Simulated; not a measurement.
# V3Sb2: bonding charge in real space, part 3 of 3

For V3Sb2 at its listed geometry, this session asks how the density differs from that of free atoms, which states sit where, how the functional moves the density and how the density follows a moved atom.

DFT PBEsol, scalar-relativistic, plane waves, PAW. Earlier steps stand in the parts before.

### 5 The same cell with r2SCAN

File input.yaml:

```yaml
crystal:
  lattice:
    - [-2.7525426209, 4.7675436695, 0.0]
    - [-5.5050852418, 0.0, 0.0]
    - [-2.7525426209, 1.5891812232, 6.7757537157]
  atoms:
    - { symbol: V, position: [0.39716339, 0.39716339, 0.33315622] }
    - { symbol: V, position: [0.872517, 0.39716339, 0.33315622] }
    - { symbol: V, position: [0.39716339, 0.872517, 0.33315622] }
    - { symbol: V, position: [0.60283661, 0.127483, 0.66684378] }
    - { symbol: V, position: [0.60283661, 0.60283661, 0.66684378] }
    - { symbol: V, position: [0.127483, 0.60283661, 0.66684378] }
    - { symbol: Sb, position: [0.89025444, 0.89025444, 0.32923668] }
    - { symbol: Sb, position: [0.10974556, 0.10974556, 0.67076332] }
    - { symbol: Sb, position: [0.66888393, 0.66888393, 0.99334821] }
    - { symbol: Sb, position: [0.33111607, 0.33111607, 0.00665179] }
magnetization:
  spin_polarized: true
basis:
  ecutwfc: 500
  fft_grid_basis: typed
kpoints:
  mp_grid: { grid: [9, 9, 8] }
hamiltonian:
  xc: r2scan
  pseudopotentials: { kind: paw }
scf:
  occupations: { method: gaussian, width: 0.05 }
output:
  forces: true
  stress: true
  eigenvalues: true
  bader: true
  write_density: true
  volumetric_format: npy
  populations: true
```

Run with:

```bash
> dft run input.yaml --threads 2 --pin off --max-ram 4096MiB --backend cpu --events-out ev --progress --plain --runs-dir out
```

Output:

```text
Warning: crystal.symmetry: narrowed to the stabiliser of the k-point mesh — unitary ops 12 → 4; excluded 8 operations that carry a point of the 9×9×8 mesh (shift [0, 0, 0]) off the mesh (the run samples exactly the mesh kpoints.mp_grid names, as under crystal.symmetry.detect: false, and its converged state has the mesh's symmetry, not the crystal's; ε∞, the Born charges and the force constants of a linear response (`dielectric:` by the response, `phonons.method: dfpt`) are averaged over those of the crystal's operations that the state keeps within a tolerance, where `mesh_tensors`, `unaveraged_element` or `gamma_mean_max_change_ev_ang2` stands beside them; a row that `dielectric.field_direction` solves alone is averaged likewise, with nothing beside; a Γ-centred mesh of equal divisions is mapped onto itself by every operation and keeps the whole group, as does a half-shifted one under kpoints.further_shifts: images)
Warning: RAYON_NUM_THREADS=2 ignored (pool sized by the plan → 2); use --threads N
band count auto-derived: 88 (N_el = 138.0; filled up to band 69; 83 by the electrons, moments and atoms)
Engine: dft, aarch64-unknown-linux-gnu
Pseudopotentials: kind: paw
Pseudopotential: V, paw, valence charge 13, recommended cutoff 500 eV (meta_gga), V.paw
Pseudopotential: Sb, paw, valence charge 15, recommended cutoff 500 eV (meta_gga), Sb.paw
Functional definition: r2SCAN
  parameter k0 = 0.174
  parameter k1 = 0.065
  parameter a1 = 4.9479
  exchange = r2scan_x(k0 = k0, k1 = k1, a1 = a1)
  correlation = r2scan_c
Crystal: 10 atoms, lattice volume = 177.835 Å³
Basis set: ecut = 500 eV, 4507 PW (Γ), exchange–correlation on 180×180×240 points (64 copies of the dense FFT grid, shifted against one another)
Bands: 88, of which v1, the nominal top of the filled ones, is band 69 counted from 1 (68 counted from 0)
Symmetry: 4 space group operations
k-points: 185 of 648
Non-local potential: V, projectors of the file, l = 0: 3, l = 1: 2, l = 2: 3, l = 3: 1
Non-local potential: Sb, projectors of the file, l = 0: 2, l = 1: 2, l = 2: 2, l = 3: 2
PAW form: soft (Blöchl's): semilocal exchange-correlation on the pseudo side does not see the compensation charge
PAW frozen core: V, regenerated for the run's functional (the file was generated under x = pbe(κ = 0.804, μ = 0.2195149727645171), c = pbe(β = 0.06672455060314922))
PAW frozen core: Sb, regenerated for the run's functional (the file was generated under x = pbe(κ = 0.804, μ = 0.2195149727645171), c = pbe(β = 0.06672455060314922))
PAW one-centre angular grid: V, 590 points (default); XC on 160 Gauss nodes
PAW one-centre angular grid: Sb, 590 points (default); XC on 160 Gauss nodes
Initial density: superposition of atomic densities (chi_scale 0.1, normalization cell, long waves kept (reshape's long-wave potential 0.08 eV rms))
Initial wavefunctions: pseudopotential atomic-orbital guess
Functional: x = r2scan, c = r2scan; τ floored in thin density (d = 2e-4 eV/Å³)
SCF iter   1: F=—  HF=-43511.768901 eV  |F-HF|=—  |Δ(HF+E_count)|=         —  Δρ=4.44e-2 (↑4.44e-2 ↓4.44e-2)  dr2=6.64e1  dr2_τ=1.75e-1  dr2_m=0.00e0  M=0.000 μB ∫|m|=0.000 μB  β_m=0.30  ethr=3.10e-3  ⟨swp⟩=6.0  Hψ=57393  notcnv=0  defer=114
preconditioner: auto → Kerker (q_TF=auto, 2.615 Å⁻¹)  [metal: Δε(μ)=0.002 eV  Ē_g=15.150 eV  σ=0.050 eV  W_gap=0.03  n_scr=52 (ndim 8)  ℏωp=26.4 eV  f_vac=0.000  D(μ)=9.50/eV (n_scr^D=96)]
spin=Collinear: Kerker preconditioning applied to the charge; magnetization (m = ρ↑ − ρ↓) channel mixes plain (no charge-response kernel on spin).
SCF iter   2: F=—  HF=-43506.145868 eV  |F-HF|=—  |Δ(HF+E_count)|=    5.62e0  Δρ=2.87e-2 (↑2.87e-2 ↓2.87e-2)  dr2=3.29e1  dr2_τ=1.55e-2  dr2_m=0.00e0  M=0.000 μB ∫|m|=0.000 μB  β_m=0.53  ethr=3.10e-3  ⟨swp⟩=2.0  Hψ=24164  notcnv=0  defer=2092
SCF iter   3: F=—  HF=-43501.913553 eV  |F-HF|=—  |Δ(HF+E_count)|=    4.23e0  Δρ=1.22e-2 (↑1.22e-2 ↓1.22e-2)  dr2=7.02e0  dr2_τ=1.43e-2  dr2_m=0.00e0  M=0.000 μB ∫|m|=0.000 μB  β_m=0.59  ethr=3.10e-3  ⟨swp⟩=2.4  Hψ=25548  notcnv=0  defer=2197
SCF iter   4: F=—  HF=-43487.827850 eV  |F-HF|=—  |Δ(HF+E_count)|=    1.41e1  Δρ=1.12e-1 (↑1.12e-1 ↓9.64e-2)  dr2=1.27e0  dr2_τ=6.83e-1  dr2_m=1.72e1  M=14.841 μB ∫|m|=14.841 μB  ethr=3.10e-3  ⟨swp⟩=2.5  Hψ=22962  notcnv=0  defer=2242
Mixer restart at iter 4: flushing history
SCF iter   5: F=—  HF=-43497.949609 eV  |F-HF|=—  |Δ(HF+E_count)|=         —  Δρ=3.73e-2 (↑3.28e-2 ↓3.73e-2)  dr2=4.62e-1  dr2_τ=7.58e-2  dr2_m=1.86e0  M=8.107 μB ∫|m|=8.913 μB  β_m=0.59  ethr=9.21e-4  ⟨swp⟩=5.2  Hψ=71319  notcnv=0  defer=2939
SCF iter   6: F=—  HF=-43499.157986 eV  |F-HF|=—  |Δ(HF+E_count)|=    1.21e0  Δρ=3.32e-2 (↑3.32e-2 ↓2.72e-2)  dr2=3.00e-1  dr2_τ=3.34e-2  dr2_m=1.46e0  M=6.014 μB ∫|m|=7.061 μB  β_m=0.79  ethr=3.35e-4  ⟨swp⟩=2.9  Hψ=52649  notcnv=0  defer=3721
SCF iter   7: F=—  HF=-43500.393161 eV  |F-HF|=—  |Δ(HF+E_count)|=    1.24e0  Δρ=2.45e-2 (↑2.11e-2 ↓2.45e-2)  dr2=1.33e0  dr2_τ=2.87e-2  dr2_m=6.66e-1  M=3.549 μB ∫|m|=4.679 μB  β_m=0.57  ethr=2.18e-4  ⟨swp⟩=3.3  Hψ=57784  notcnv=0  defer=3738
SCF iter   8: F=—  HF=-43501.216241 eV  |F-HF|=—  |Δ(HF+E_count)|=   8.23e-1  Δρ=2.47e-2 (↑2.33e-2 ↓2.47e-2)  dr2=5.88e0  dr2_τ=4.33e-2  dr2_m=6.81e-2  M=2.076 μB ∫|m|=2.871 μB  β_m=0.46  ethr=2.18e-4  ⟨swp⟩=3.3  Hψ=69225  notcnv=0  defer=4137  recentre
SCF iter   9: F=—  HF=-43500.930968 eV  |F-HF|=—  |Δ(HF+E_count)|=   2.85e-1  Δρ=1.07e-2 (↑9.93e-3 ↓1.07e-2)  dr2=5.55e-1  dr2_τ=3.23e-3  dr2_m=9.54e-2  M=2.088 μB ∫|m|=2.805 μB  β_m=0.61  ethr=2.18e-4  ⟨swp⟩=4.1  Hψ=68621  notcnv=0  defer=4202
[... 12 lines left out ...]
iter 20 did not close the SCF: its close was put off for a magnetic moment that had not settled (scf_convergence_deferred on its scf_iter line)
SCF iter  20: F=-43501.013751 eV  HF=-43501.013751 eV  |F-HF|=1.17e-8  |Δ(HF+E_count)|=   2.76e-8  Δρ=4.94e-6 (↑2.80e-6 ↓4.94e-6)  dr2=2.36e-8  dr2_τ=1.11e-9  dr2_m=2.20e-8  M=1.783 μB ∫|m|=1.996 μB  β_m=1.00  ethr=6.76e-11  ⟨swp⟩=2.0  Hψ=83716  notcnv=0
iter 21 did not close the SCF: its close was put off for a magnetic moment that had not settled (scf_convergence_deferred on its scf_iter line)
SCF iter  21: F=-43501.013751 eV  HF=-43501.013751 eV  |F-HF|=7.39e-9  |Δ(HF+E_count)|=   3.35e-8  Δρ=3.94e-6 (↑3.94e-6 ↓3.80e-6)  dr2=3.56e-9  dr2_τ=9.40e-10  dr2_m=2.31e-8  M=1.783 μB ∫|m|=1.996 μB  β_m=1.00  ethr=1.71e-11  ⟨swp⟩=1.4  Hψ=84320  notcnv=0
iter 22 did not close the SCF: its close was put off for a magnetic moment that had not settled (scf_convergence_deferred on its scf_iter line)
SCF iter  22: F=-43501.013751 eV  HF=-43501.013751 eV  |F-HF|=9.74e-9  |Δ(HF+E_count)|=   2.27e-8  Δρ=4.17e-6 (↑3.43e-6 ↓4.17e-6)  dr2=2.74e-9  dr2_τ=8.90e-10  dr2_m=2.33e-8  M=1.783 μB ∫|m|=1.996 μB  β_m=1.00  ethr=2.58e-12  ⟨swp⟩=1.0  Hψ=87673  notcnv=0
iter 23 did not close the SCF: its close was put off for a magnetic moment that had not settled (scf_convergence_deferred on its scf_iter line)
SCF iter  23: F=-43501.013751 eV  HF=-43501.013751 eV  |F-HF|=1.10e-8  |Δ(HF+E_count)|=   1.80e-8  Δρ=4.07e-6 (↑3.58e-6 ↓4.07e-6)  dr2=1.21e-9  dr2_τ=8.94e-10  dr2_m=2.37e-8  M=1.783 μB ∫|m|=1.996 μB  β_m=1.00  ethr=1.99e-12  ⟨swp⟩=1.0  Hψ=87010  notcnv=0
iter 24 did not close the SCF: its close was put off for a magnetic moment that had not settled (scf_convergence_deferred on its scf_iter line)
SCF iter  24: F=-43501.013751 eV  HF=-43501.013751 eV  |F-HF|=1.20e-8  |Δ(HF+E_count)|=   2.76e-8  Δρ=4.00e-6 (↑3.79e-6 ↓4.00e-6)  dr2=5.61e-10  dr2_τ=9.25e-10  dr2_m=2.46e-8  M=1.783 μB ∫|m|=1.996 μB  β_m=1.00  ethr=1.00e-12  ⟨swp⟩=1.0  Hψ=88286  notcnv=0
```

Wall time 23 min (2 threads of Arm Neoverse N1, shared host).

The run hit its time limit, so its numbers aren't used.

### 6 Outcome

What follows sums up all 3 parts.

```
                     quantity                         value
              gap on the mesh                  none (metal)
                     pressure                      -3.9 GPa
                Bader charges  V +0.47, Sb -0.86 to -0.56 e
the states at the Fermi level                   V 3d (90 %)
```

In words: Some planned runs did not finish and are left out. The runs treat Sb without spin-orbit coupling.
